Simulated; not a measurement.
# CS2: a trial structure relaxed

Where does this trial cell of CS2 go when cell and atoms are let free?

Program: an electronic-structure code. Level of theory: DFT PBE+D3(BJ), scalar-relativistic, plane waves, PAW. These are calculated values, not measurements.

**1. The structure to begin with**

It takes space group P4/mmm (No. 123, tetragonal). Conventional cell: a = 2.978 Å, b = 2.978 Å, c = 6.173 Å, α = 90.00°, β = 90.00°, γ = 90.00°. C (site symmetry 4/mmm) is surrounded by 8 S at 2.74 Å and 4 C at 2.98 Å. S (site symmetry 4mm) has 5 S at 2.66 to 2.98 Å and 4 C at 2.74 Å as nearest neighbours.

As a file:

```xyz
3
Lattice="2.9778 0.0000 0.0000 0.0000 2.9778 0.0000 0.0000 0.0000 6.1731" Properties=species:S:1:pos:R:3 pbc="T T T"
C     0.0000    0.0000    0.0000
S     1.4889    1.4889    1.7552
S     1.4889    1.4889    4.4180
```

Recipe of the guess: species swapped into a database cell of Ga2Cu (P4/mmm, No. 123), with S on the Ga sites and C on the Cu sites. The dimensions are guesses.

**2. Probe: one point on a coarse mesh**

input.yaml reads:

```yaml
crystal:
  lattice:
    - [2.97781796, 0.0, 0.0]
    - [0.0, 2.97781796, 0.0]
    - [0.0, 0.0, 6.17313407]
  atoms:
    - { symbol: C, position: [0.0, 0.0, 0.0] }
    - { symbol: S, position: [0.5, 0.5, 0.28432271] }
    - { symbol: S, position: [0.5, 0.5, 0.71567729] }
basis:
  ecutwfc: 420
kpoints:
  mp_grid: { grid: [6, 6, 4] }
hamiltonian:
  xc: pbe
  dispersion: d3bj
scf:
  occupations: { method: gaussian, width: 0.1 }
  lower_state_search: "off"
output:
  forces: true
  stress: true
  eigenvalues: true
```

Run with:

```
dft run input.yaml --threads 1 --pin off --max-ram 2560MiB --backend cpu --events-out ev --progress --plain --runs-dir out
```

Standard output, cut to the lines that bear on the results:

```text
[...]
SCF converged after 6 iterations
Free energy (F): -2048.109625 eV
[...]
E sigma→0 (E₀):  -2048.103098 eV
Entropy (-TS):   -0.013054 eV (-4.351 meV/atom)
Fermi energy:    4.825478 eV
[...]
--- Forces (eV/Å), atoms counted from 1 ---
  atom   1  C     -0.00000000    -0.00000000     0.00000000
  atom   2  S      0.00000000     0.00000000    -0.62966707
  atom   3  S      0.00000000     0.00000000     0.62966707
[...]
--- Stress (GPa, compression-positive) ---
      -12.259201       0.000000       0.000000
        0.000000     -12.259201       0.000000
        0.000000       0.000000     -21.687641
  P = ⅓ Tr σ = -15.4020 GPa (-154.020 kbar)
--- Band table (eV; the first three rows and the last of 30) ---
  k-point 0: bands = ["-9.7076", "-7.9048", "-4.7852", "2.2466", "3.4176", "4.3189", "4.3189", "6.0105", "6.0105", "7.1844", "7.1844", "7.4910"]
[...]
```

Run time: 1.2 s. Hardware: 1 thread of Arm Neoverse V1, shared host; peak memory 0.28 GiB.

From the probe: pressure -15.4 GPa, largest force 0.63 eV/Å, gap on this mesh none (metal). A cheap, loose relaxation comes first.

**3. Spin check on a coarse mesh**

input.yaml: that of step 2 with these lines changed.

```diff
@@ -6,3 +6,3 @@
   atoms:
-    - { symbol: C, position: [0.0, 0.0, 0.0] }
+    - { symbol: C, position: [0.0, 0.0, 0.0], spin: 1.0 }
     - { symbol: S, position: [0.5, 0.5, 0.28432271] }
@@ -23 +23,4 @@
   eigenvalues: true
+  populations: true
+magnetization:
+  spin_polarized: true
```

Run with:

```
dft run input.yaml --threads 1 --pin off --max-ram 2560MiB --backend cpu --events-out ev --progress --plain --runs-dir out
```

Standard output, cut to the lines that bear on the results:

```text
[...]
SCF converged after 22 iterations
Magnetization: -0.0000 μB (8.0000 up, 8.0000 down)
Absolute magnetization: 0.0000 μB (∫|ρ↑−ρ↓|, with the PAW one-centre terms)
Spin contamination: 0.0000 ħ² per cell (⟨S²⟩ above its minimum at these occupations)
[...]
  P = ⅓ Tr σ = -15.4020 GPa (-154.020 kbar)
--- Band table (eV; the first three rows and the last of 60) ---
  k-point 0 ↑: bands = ["-9.7076", "-7.9048", "-4.7852", "2.2466", "3.4176", "4.3189", "4.3189", "6.0105", "6.0105", "7.1844", "7.1844", "7.4910", "11.8938"]
[...]
--- Löwdin populations: 3 sites ---
  site symbol       q [e]    m [muB]
     0      C      4.1502    -0.0000
     1      S      5.8841    -0.0000
     2      S      5.8841    -0.0000
  spilling = 0.005100 (of n_electrons = 16.000000)
```

Run time: 5.9 s. Hardware: 1 thread of Arm Neoverse V1, shared host; peak memory 0.3 GiB.

By site:

```tsv
atom	Löwdin electrons
C1	4.15
S2	5.88
S3	5.88
```

The same cell is solved with trial moments on C. The largest site moment that stays is 0.00 μB and the cell's total 0.00 μB. The workflow keeps spin only above 0.25 μB on a site, so the next run goes without spin.

(Continued in part 2 of 3.)
